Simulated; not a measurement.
**GeNH (triplet): from Hartree-Fock to the top rungs at distance Ge1–N2 = 1.735 Å, cc-pVDZ**

How much of the correlation energy of GeNH (triplet) does each wave-function method recover here?

Program: an electronic-structure code, Gaussian basis. Level of theory: cc-pVDZ, core rule «outside noble gas», up to 15 orbitals frozen. These are calculated values, not measurements.

Plan: UHF; CCSD(T) on ROHF; CCSD(T) on UHF; BCCD(T) on ROHF; CISD as a restricted active space (open shells left free, so some higher excitations enter); CCSDT(Q) on ROHF; CCSDT(Q) on UHF; CCSDTQ on ROHF; CASSCF and MRCISD+Q, 4 electrons in 4 orbitals; CASSCF and NEVPT2, 4 electrons in 4 orbitals; CASSCF and MRCISD+Q, 10 electrons in 9 orbitals; CASSCF and MRCISD+Q(relaxed), 10 electrons in 9 orbitals; CASSCF and NEVPT2, 10 electrons in 9 orbitals.

7 further runs of the same task are left out: 4 for a known fault of the program, 3 set aside as unsound or not needed. Runs told in other sessions of the task aren't counted.

## Step 1: The system

The geometry derives from a PBE0/def2-TZVP stationary point (not a proven minimum). One bond is set to the value named and the two fragments are kept rigid. No spin-orbit coupling is included. The filled d shell of Ge may be among the frozen orbitals whatever the setting's name suggests.

3 atoms, charge 0, spin multiplicity 3.

Atoms are counted from 1 here; the program's logs count them from 0.

Bond lengths: Ge1–N2 1.735 Å, N2–H3 1.024 Å. Angles: Ge1–N2–H3 119.0°.

In the tables R marks a restricted open-shell determinant and U an unrestricted one; 'pair' is the active space of 4 electrons in 4 orbitals; 'valence' is the active space of 10 electrons in 9 orbitals; energies count from the table's Hartree-Fock row.

## Step 2: UHF

Input file in.yaml:

```yaml
crystal:
  periodic: [false, false, false]
  atoms:
    - {symbol: Ge, position_ang: [0.000000, 0.012273, 0.302822]}
    - {symbol: N, position_ang: [0.000000, -0.116878, -1.427364]}
    - {symbol: H, position_ang: [0.000000, 0.739708, -1.988575]}
basis:
  gaussian: {orbitals: cc-pVDZ}
magnetization: {spin_polarized: true, initial_magnetization: 2}
hamiltonian: {xc: hf}
output: {orbitals: {seedname: orbitals}}
```

Started as:

```sh
$ dft run in.yaml --threads 1 --pin off --events-out ev --progress --plain --max-ram 4096MiB --backend cpu
```

Output:

```text
Functional definition: HF
  name "HF"
  cite "Fock, Z. Phys. 61, 126 (1930) doi:10.1007/BF01340294"
  parent pbe
  exchange = exact_x
  correlation = 0
509 factors; integrals over basis functions are off by at most 1.1e-3 eV
mean field evaluation 1: about -57964.6477 eV, gradient 2.0e1 eV
mean field evaluation 2: about -57964.6504 eV, gradient 2.0e1 eV
mean field evaluation 4: about -57967.1386 eV, gradient 2.6e0 eV
mean field evaluation 8: about -57967.5179 eV, gradient 3.1e-1 eV
mean field evaluation 16: about -57967.5447 eV, gradient 6.4e-1 eV
mean field evaluation 32: about -57967.5083 eV, gradient 9.1e-1 eV
mean field evaluation 64: about -57967.4984 eV, gradient 2.6e0 eV
mean field evaluation 96: about -57967.6189 eV, gradient 1.1e-1 eV
mean field evaluation 128: about -57967.0047 eV, gradient 5.5e-1 eV
mean field evaluation 160: about -57967.6680 eV, gradient 7.5e-2 eV
mean field evaluation 192: about -57967.6077 eV, gradient 3.7e-1 eV
mean field evaluation 224: about -57967.5243 eV, gradient 6.7e-3 eV
mean field -57967.67124900 eV, -2130.2726265021 hartree, gradient 1.1e-5 eV, S^2 2.043539; 6 other end points of the search recorded, 0 dependent functions left out
reference -57967.67124900 eV, -2130.2726265021 hartree; 21, 19 occupied and 25, 27 virtual orbitals, 509 factors
Total energy: -57967.67124900 eV, -2130.2726265021 hartree
```

Run time: 3.1 s. Hardware: 1 thread of AMD EPYC 7R13, shared host.

From the report: ⟨S²⟩ of the determinant 2.044 (pure triplet: 2.00).

## Step 3: CCSD(T) on ROHF

Edit in.yaml of step 2 so:

```diff
@@ -8,4 +8,3 @@
   gaussian: {orbitals: cc-pVDZ}
-magnetization: {spin_polarized: true, initial_magnetization: 2}
-hamiltonian: {xc: hf}
-output: {orbitals: {seedname: orbitals}}
+magnetization: {spin_polarized: false, initial_magnetization: 2}
+correlation: {method: ccsd_t, electrons: outside_noble_gas}
```

Same command.

Output, cut to the lines that bear on the results:

```text
Functional definition: HF
  name "HF"
  cite "Fock, Z. Phys. 61, 126 (1930) doi:10.1007/BF01340294"
  parent pbe
[...]
509 factors; integrals over basis functions are off by at most 1.1e-3 eV
[...]
mean field -57967.46380223 eV, -2130.2650029738 hartree, gradient 1.3e-6 eV, S^2 2.000000; 19 other end points of the search recorded, 0 dependent functions left out
[...]
determinant -57967.46380223 eV, -2130.2650029738 hartree, with singles and doubles -57973.56610831 eV, -2130.4892585860 hartree
determinant -57967.42185064 eV, -2130.2634612811 hartree, with singles and doubles -57973.47447139 eV, -2130.4858909913 hartree
determinant -57967.35082700 eV, -2130.2608512108 hartree, with singles and doubles -57973.69745707 eV, -2130.4940855636 hartree
determinant -57967.32868349 eV, -2130.2600374518 hartree, with singles and doubles -57973.37804597 eV, -2130.4823474225 hartree
[...]
determinant -57967.46380223 eV, -2130.2650029738 hartree, with singles and doubles -57973.65581186 eV, -2130.4925551306 hartree
determinant -57967.42185064 eV, -2130.2634612811 hartree, with singles and doubles -57973.47506245 eV, -2130.4859127124 hartree
determinant -57967.35082700 eV, -2130.2608512108 hartree, with singles and doubles -57973.71031058 eV, -2130.4945579217 hartree
determinant -57967.32868349 eV, -2130.2600374518 hartree, with singles and doubles -57973.38294929 eV, -2130.4825276163 hartree
15 core orbitals not correlated: weight in the atoms' cores, before any rotation towards them, 0.995 or more for the frozen orbitals, at most 0.004 for the correlated occupied ones
reference -57967.35082700 eV, -2130.2608512108 hartree; 6, 4 occupied and 25, 27 virtual orbitals, 509 factors
second order -5.42079862 eV of doubles, -0.10826020 eV of singles
cycle   1  -6.35948403 eV  change   -4.5e-7 eV  update   2.8e-6
perturbative correction -0.23306069 eV, -0.0085648225 hartree
Total energy: -57973.94337172 eV, -2130.5031227606 hartree
```

It took 16 s on 1 thread of AMD EPYC 7R13, shared host.

From the report: correlation -6.5925 eV; T1 0.057; largest double amplitude 0.07.

## Step 4: CCSD(T) on UHF

Edit in.yaml of step 3 so:

```diff
@@ -8,3 +8,3 @@
   gaussian: {orbitals: cc-pVDZ}
-magnetization: {spin_polarized: false, initial_magnetization: 2}
+magnetization: {spin_polarized: true, initial_magnetization: 2}
 correlation: {method: ccsd_t, electrons: outside_noble_gas}
```

The command is unchanged.

Output, cut to the lines that bear on the results:

```text
Functional definition: HF
  name "HF"
  cite "Fock, Z. Phys. 61, 126 (1930) doi:10.1007/BF01340294"
  parent pbe
[...]
509 factors; integrals over basis functions are off by at most 1.1e-3 eV
[...]
mean field -57967.67124900 eV, -2130.2726265021 hartree, gradient 2.0e-6 eV, S^2 2.043540; 20 other end points of the search recorded, 0 dependent functions left out
determinant -57967.67124900 eV, -2130.2726265021 hartree, with singles and doubles -57973.57709240 eV, -2130.4896622440 hartree
determinant -57967.61078123 eV, -2130.2704043522 hartree, with singles and doubles -57973.48124003 eV, -2130.4861397341 hartree
determinant -57967.55208514 eV, -2130.2682473111 hartree, with singles and doubles -57973.38348046 eV, -2130.4825471362 hartree
determinant -57967.52431204 eV, -2130.2672266684 hartree, with singles and doubles -57973.70334533 eV, -2130.4943019533 hartree
[...]
determinant -57967.67124900 eV, -2130.2726265021 hartree, with singles and doubles -57973.65238956 eV, -2130.4924293633 hartree
determinant -57967.61078123 eV, -2130.2704043522 hartree, with singles and doubles -57973.48191683 eV, -2130.4861646061 hartree
determinant -57967.55208514 eV, -2130.2682473111 hartree, with singles and doubles -57973.38817333 eV, -2130.4827195961 hartree
determinant -57967.52431204 eV, -2130.2672266684 hartree, with singles and doubles -57973.71647651 eV, -2130.4947845155 hartree
15 core orbitals not correlated: weight in the atoms' cores, before any rotation towards them, 0.995 or more for the frozen orbitals, at most 0.005 for the correlated occupied ones
reference -57967.52431204 eV, -2130.2672266684 hartree; 6, 4 occupied and 25, 27 virtual orbitals, 509 factors
second order -5.33739492 eV of doubles, -0.00000000 eV of singles
cycle   1  -6.19216461 eV  change   -1.4e-7 eV  update   2.9e-6
perturbative correction -0.22778596 eV, -0.0083709796 hartree
Total energy: -57973.94426261 eV, -2130.5031555001 hartree
```

Wall time 20 s (1 thread of AMD EPYC 7R13, shared host).

From the report: ⟨S²⟩ of the determinant 2.021 (pure triplet: 2.00); correlation -6.4200 eV; T1 0.055; largest double amplitude 0.07.

## Step 5: BCCD(T) on ROHF

Edit in.yaml of step 4 so:

```diff
@@ -8,3 +8,3 @@
   gaussian: {orbitals: cc-pVDZ}
-magnetization: {spin_polarized: true, initial_magnetization: 2}
-correlation: {method: ccsd_t, electrons: outside_noble_gas}
+magnetization: {spin_polarized: false, initial_magnetization: 2}
+correlation: {method: bccd_t, electrons: outside_noble_gas}
```

Launched as before.

Output, cut to the lines that bear on the results:

```text
Functional definition: HF
  name "HF"
  cite "Fock, Z. Phys. 61, 126 (1930) doi:10.1007/BF01340294"
  parent pbe
[...]
509 factors; integrals over basis functions are off by at most 1.1e-3 eV
[...]
mean field -57967.46380223 eV, -2130.2650029738 hartree, gradient 1.3e-6 eV, S^2 2.000000; 19 other end points of the search recorded, 0 dependent functions left out
[...]
determinant -57967.46380223 eV, -2130.2650029738 hartree, with singles and doubles -57973.56610831 eV, -2130.4892585860 hartree
determinant -57967.42185064 eV, -2130.2634612811 hartree, with singles and doubles -57973.47447139 eV, -2130.4858909913 hartree
determinant -57967.35082700 eV, -2130.2608512108 hartree, with singles and doubles -57973.69745707 eV, -2130.4940855636 hartree
determinant -57967.32868349 eV, -2130.2600374518 hartree, with singles and doubles -57973.37804597 eV, -2130.4823474225 hartree
[...]
determinant -57967.42185064 eV, -2130.2634612811 hartree, with singles and doubles -57973.47506245 eV, -2130.4859127124 hartree
determinant -57967.35082700 eV, -2130.2608512108 hartree, with singles and doubles -57973.71031058 eV, -2130.4945579217 hartree
determinant -57967.32868349 eV, -2130.2600374518 hartree, with singles and doubles -57973.38294929 eV, -2130.4825276163 hartree
15 core orbitals not correlated: weight in the atoms' cores, before any rotation towards them, 0.995 or more for the frozen orbitals, at most 0.004 for the correlated occupied ones
reference -57967.35082700 eV, -2130.2608512108 hartree; 6, 4 occupied and 25, 27 virtual orbitals, 509 factors
second order -5.42079862 eV of doubles, -0.10826020 eV of singles
cycle   1  -6.32093544 eV  change    3.9e-2 eV  update   2.8e-2
[...]
cycle  13  -6.31988617 eV  change   -5.2e-7 eV  update   9.4e-6
perturbative correction -0.27951531 eV, -0.0102719983 hartree
Total energy: -57973.95022849 eV, -2130.5033747421 hartree
```

It took 16 s on 1 thread of AMD EPYC 7R13, shared host.

From the report: correlation -6.5994 eV; largest double amplitude 0.08.

## Step 6: CISD as a restricted active space (open shells left free, so some higher excitations enter)

Edit in.yaml of step 5 so:

```diff
@@ -9,2 +9,2 @@
 magnetization: {spin_polarized: false, initial_magnetization: 2}
-correlation: {method: bccd_t, electrons: outside_noble_gas}
+correlation: {active_space: {ras: {orbitals: [4, 2, 25], electrons: 10, max_holes: 2, max_particles: 2}, fixed_orbitals: true}}
```

The command is unchanged.

Output, cut to the lines that bear on the results:

```text
Functional definition: HF
  name "HF"
  cite "Fock, Z. Phys. 61, 126 (1930) doi:10.1007/BF01340294"
  parent pbe
[...]
509 factors; integrals over basis functions are off by at most 1.1e-3 eV
[...]
mean field -57967.46380223 eV, -2130.2650029738 hartree, gradient 1.3e-6 eV, S^2 2.000000; 19 other end points of the search recorded, 0 dependent functions left out
reference -57967.46380223 eV, -2130.2650029738 hartree; 21, 19 occupied and 25, 27 virtual orbitals, 509 factors
state -57973.15073727 eV, -2130.4739939816 hartree
Total energy: -57973.15073727 eV, -2130.4739939816 hartree
```

It took 7.5 s on 1 thread of AMD EPYC 7R13, shared host.

From the report: 90,261 determinants.

## Step 7: CCSDT(Q) on ROHF

Edit in.yaml of step 6 so:

```diff
@@ -9,2 +9,2 @@
 magnetization: {spin_polarized: false, initial_magnetization: 2}
-correlation: {active_space: {ras: {orbitals: [4, 2, 25], electrons: 10, max_holes: 2, max_particles: 2}, fixed_orbitals: true}}
+correlation: {method: ccsdt_q, electrons: outside_noble_gas}
```

The command is unchanged.

Output, cut to the lines that bear on the results:

```text
Functional definition: HF
  name "HF"
  cite "Fock, Z. Phys. 61, 126 (1930) doi:10.1007/BF01340294"
  parent pbe
[...]
887 factors; integrals over basis functions are off by at most 1.4e-7 eV
[...]
mean field -57967.46399025 eV, -2130.2650098835 hartree, gradient 2.8e-6 eV, S^2 2.000000; 19 other end points of the search recorded, 0 dependent functions left out
[...]
determinant -57967.46399025 eV, -2130.2650098835 hartree, with singles and doubles -57973.56629092 eV, -2130.4892652966 hartree
determinant -57967.42204226 eV, -2130.2634683231 hartree, with singles and doubles -57973.47466105 eV, -2130.4858979610 hartree
determinant -57967.35100711 eV, -2130.2608578294 hartree, with singles and doubles -57973.69763329 eV, -2130.4940920397 hartree
determinant -57967.32887818 eV, -2130.2600446063 hartree, with singles and doubles -57973.37824145 eV, -2130.4823546062 hartree
[...]
determinant -57967.42204226 eV, -2130.2634683231 hartree, with singles and doubles -57973.47525246 eV, -2130.4859196951 hartree
determinant -57967.35100711 eV, -2130.2608578294 hartree, with singles and doubles -57973.71048656 eV, -2130.4945643887 hartree
determinant -57967.32887818 eV, -2130.2600446063 hartree, with singles and doubles -57973.38314416 eV, -2130.4825347776 hartree
15 core orbitals not correlated: weight in the atoms' cores, before any rotation towards them, 0.995 or more for the frozen orbitals, at most 0.004 for the correlated occupied ones
reference -57967.35100711 eV, -2130.2608578294 hartree; 6, 4 occupied and 25, 27 virtual orbitals, 887 factors
second order -5.42080687 eV of doubles, -0.10826043 eV of singles
cycle   1  -5.94773208 eV  change   -4.2e-1 eV  update   9.8e-2
[...]
cycle  34  -6.66819532 eV  change   -4.5e-7 eV  update   3.0e-7
perturbative correction -0.03668621 eV, -0.0013481933 hartree
Total energy: -57974.05588864 eV, -2130.5072576810 hartree
```

It took 37 s on 1 thread of AMD EPYC 7R13, shared host; peak memory 0.31 GiB.

From the report: correlation -6.7049 eV; T1 0.063; largest double amplitude 0.26.

## Step 8: CCSDT(Q) on UHF

Edit in.yaml of step 7 so:

```diff
@@ -8,3 +8,3 @@
   gaussian: {orbitals: cc-pVDZ}
-magnetization: {spin_polarized: false, initial_magnetization: 2}
+magnetization: {spin_polarized: true, initial_magnetization: 2}
 correlation: {method: ccsdt_q, electrons: outside_noble_gas}
```

Same command.

Output, cut to the lines that bear on the results:

```text
Functional definition: HF
  name "HF"
  cite "Fock, Z. Phys. 61, 126 (1930) doi:10.1007/BF01340294"
  parent pbe
[...]
887 factors; integrals over basis functions are off by at most 1.4e-7 eV
[...]
mean field -57967.67143730 eV, -2130.2726334217 hartree, gradient 3.2e-6 eV, S^2 2.043539; 20 other end points of the search recorded, 0 dependent functions left out
determinant -57967.67143730 eV, -2130.2726334217 hartree, with singles and doubles -57973.57727570 eV, -2130.4896689799 hartree
determinant -57967.61097316 eV, -2130.2704114055 hartree, with singles and doubles -57973.48143012 eV, -2130.4861467198 hartree
determinant -57967.55227973 eV, -2130.2682544620 hartree, with singles and doubles -57973.38367601 eV, -2130.4825543226 hartree
determinant -57967.52449300 eV, -2130.2672333184 hartree, with singles and doubles -57973.70352097 eV, -2130.4943084080 hartree
[...]
determinant -57967.61097316 eV, -2130.2704114055 hartree, with singles and doubles -57973.48210712 eV, -2130.4861715989 hartree
determinant -57967.55227973 eV, -2130.2682544620 hartree, with singles and doubles -57973.38836875 eV, -2130.4827267774 hartree
determinant -57967.52449300 eV, -2130.2672333184 hartree, with singles and doubles -57973.71665358 eV, -2130.4947910226 hartree
[...]
15 core orbitals not correlated: weight in the atoms' cores, before any rotation towards them, 0.995 or more for the frozen orbitals, at most 0.005 for the correlated occupied ones
reference -57967.52449300 eV, -2130.2672333184 hartree; 6, 4 occupied and 25, 27 virtual orbitals, 887 factors
second order -5.33740217 eV of doubles, -0.00000000 eV of singles
cycle   1  -5.76770987 eV  change   -4.3e-1 eV  update   9.6e-2
[...]
cycle  33  -6.49878751 eV  change   -1.0e-6 eV  update   5.8e-7
perturbative correction -0.03945120 eV, -0.0014498050 hartree
Total energy: -57974.06273171 eV, -2130.5075091594 hartree
```

Run time: 45 s. Hardware: 1 thread of AMD EPYC 7R13, shared host; peak memory 0.26 GiB.

From the report: ⟨S²⟩ of the determinant 2.021 (pure triplet: 2.00); correlation -6.5382 eV; T1 0.062; largest double amplitude 0.25.

## Step 9: CCSDTQ on ROHF

Edit in.yaml of step 8 so:

```diff
@@ -8,3 +8,3 @@
   gaussian: {orbitals: cc-pVDZ}
-magnetization: {spin_polarized: true, initial_magnetization: 2}
-correlation: {method: ccsdt_q, electrons: outside_noble_gas}
+magnetization: {spin_polarized: false, initial_magnetization: 2}
+correlation: {method: ccsdtq, electrons: outside_noble_gas}
```

Started as:

```sh
$ dft run in.yaml --threads 2 --pin off --events-out ev --progress --plain --max-ram 24576MiB --backend cuda --devices 0, --max-vram 18GiB
```

Output, cut to the lines that bear on the results:

```text
Functional definition: HF
  name "HF"
  cite "Fock, Z. Phys. 61, 126 (1930) doi:10.1007/BF01340294"
  parent pbe
[...]
887 factors; integrals over basis functions are off by at most 1.4e-7 eV
[...]
mean field -57967.46399025 eV, -2130.2650098835 hartree, gradient 2.9e-6 eV, S^2 2.000000; 19 other end points of the search recorded, 0 dependent functions left out
[...]
determinant -57967.46399025 eV, -2130.2650098835 hartree, with singles and doubles -57973.56628955 eV, -2130.4892652463 hartree
determinant -57967.42204226 eV, -2130.2634683231 hartree, with singles and doubles -57973.47465968 eV, -2130.4858979106 hartree
determinant -57967.35100711 eV, -2130.2608578294 hartree, with singles and doubles -57973.69763113 eV, -2130.4940919605 hartree
determinant -57967.32887818 eV, -2130.2600446063 hartree, with singles and doubles -57973.37824031 eV, -2130.4823545641 hartree
[...]
determinant -57967.46399025 eV, -2130.2650098835 hartree, with singles and doubles -57973.65598433 eV, -2130.4925614687 hartree
determinant -57967.42204226 eV, -2130.2634683231 hartree, with singles and doubles -57973.47525056 eV, -2130.4859196252 hartree
determinant -57967.35100711 eV, -2130.2608578294 hartree, with singles and doubles -57973.71048429 eV, -2130.4945643055 hartree
determinant -57967.32887818 eV, -2130.2600446063 hartree, with singles and doubles -57973.38314263 eV, -2130.4825347211 hartree
15 core orbitals not correlated: weight in the atoms' cores, before any rotation towards them, 0.995 or more for the frozen orbitals, at most 0.004 for the correlated occupied ones
reference -57967.35100711 eV, -2130.2608578294 hartree; 6, 4 occupied and 25, 27 virtual orbitals, 887 factors
second order -5.42080687 eV of doubles, -0.10826043 eV of singles
cycle   1  -5.94773423 eV  change   -4.2e-1 eV  update   9.8e-2
[...]
cycle  37  -6.70474164 eV  change   -3.2e-7 eV  update   1.1e-6
Total energy: -57974.05574874 eV, -2130.5072525400 hartree
```

Wall time 68 s (1 × H100 (card shared with other runs) with 2 threads of AMD EPYC 7R13, shared host); peak host memory 0.87 GiB.

From the report: correlation -6.7047 eV; T1 0.063; largest double amplitude 0.33.

## Step 10: CASSCF and MRCISD+Q, 4 electrons in 4 orbitals

Edit in.yaml of step 9 so:

```diff
@@ -9,2 +9,2 @@
 magnetization: {spin_polarized: false, initial_magnetization: 2}
-correlation: {method: ccsdtq, electrons: outside_noble_gas}
+correlation: {method: fic_mrcisd_q, electrons: outside_noble_gas, active_space: {window: {electrons: 4, orbitals: 4}}}
```

Started as:

```sh
$ dft run in.yaml --threads 1 --pin off --events-out ev --progress --plain --max-ram 4096MiB --backend cpu
```

Output, cut to the lines that bear on the results:

```text
Functional definition: HF
  name "HF"
  cite "Fock, Z. Phys. 61, 126 (1930) doi:10.1007/BF01340294"
  parent pbe
[...]
509 factors; integrals over basis functions are off by at most 1.1e-3 eV
[...]
mean field -57967.46380223 eV, -2130.2650029738 hartree, gradient 1.3e-6 eV, S^2 2.000000; 19 other end points of the search recorded, 0 dependent functions left out
reference -57967.42185064 eV, -2130.2634612811 hartree; 21, 19 occupied and 25, 27 virtual orbitals, 509 factors
state -57967.97330034 eV, -2130.2837266839 hartree
contracted CI cycle   1: correlation 0.00000000 eV, 0.0000000000 hartree, residual 2.02e1 eV
contracted CI cycle   2: correlation -5.02289852 eV, -0.1845881159 hartree, residual 3.63e0 eV
contracted CI cycle   3: correlation -5.21524332 eV, -0.1916566571 hartree, residual 1.04e0 eV
contracted CI cycle   4: correlation -5.23526174 eV, -0.1923923203 hartree, residual 3.79e-1 eV
[...]
contracted CI cycle   6: correlation -5.35075696 eV, -0.1966366916 hartree, residual 5.42e-2 eV
contracted CI cycle   7: correlation -5.35082320 eV, -0.1966391257 hartree, residual 2.23e-2 eV
contracted CI cycle   8: correlation -5.35083558 eV, -0.1966395807 hartree, residual 1.03e-2 eV
contracted CI cycle   9: correlation -5.35083865 eV, -0.1966396936 hartree, residual 5.91e-3 eV
contracted CI cycle  10: correlation -5.35083971 eV, -0.1966397324 hartree, residual 3.42e-3 eV
contracted CI cycle  11: correlation -5.35084002 eV, -0.1966397440 hartree, residual 1.64e-3 eV
contracted CI cycle  12: correlation -5.35084008 eV, -0.1966397462 hartree, residual 6.29e-4 eV
state -57967.86344977 eV, -2130.2796897499 hartree; corrected -57973.67513154 eV, -2130.4932651157 hartree
state -57967.89865438 eV, -2130.2809834954 hartree; corrected -57973.75261734 eV, -2130.4961126663 hartree
WARN: the results are in doubt because another end's mean lies 0.075 eV lower, and its corrected mean 0.036 eV higher
Total energy: -57973.75261734 eV, -2130.4961126663 hartree
In doubt: another end's mean lies 0.075 eV lower, and its corrected mean 0.036 eV higher
```

It took 19 s on 1 thread of AMD EPYC 7R13, shared host.

From the report: 36 determinants; active occupations 1.98, 1.00, 1.00, 0.02. The program marks this result as in doubt; its last lines say why.

[end of part 1 of 2]
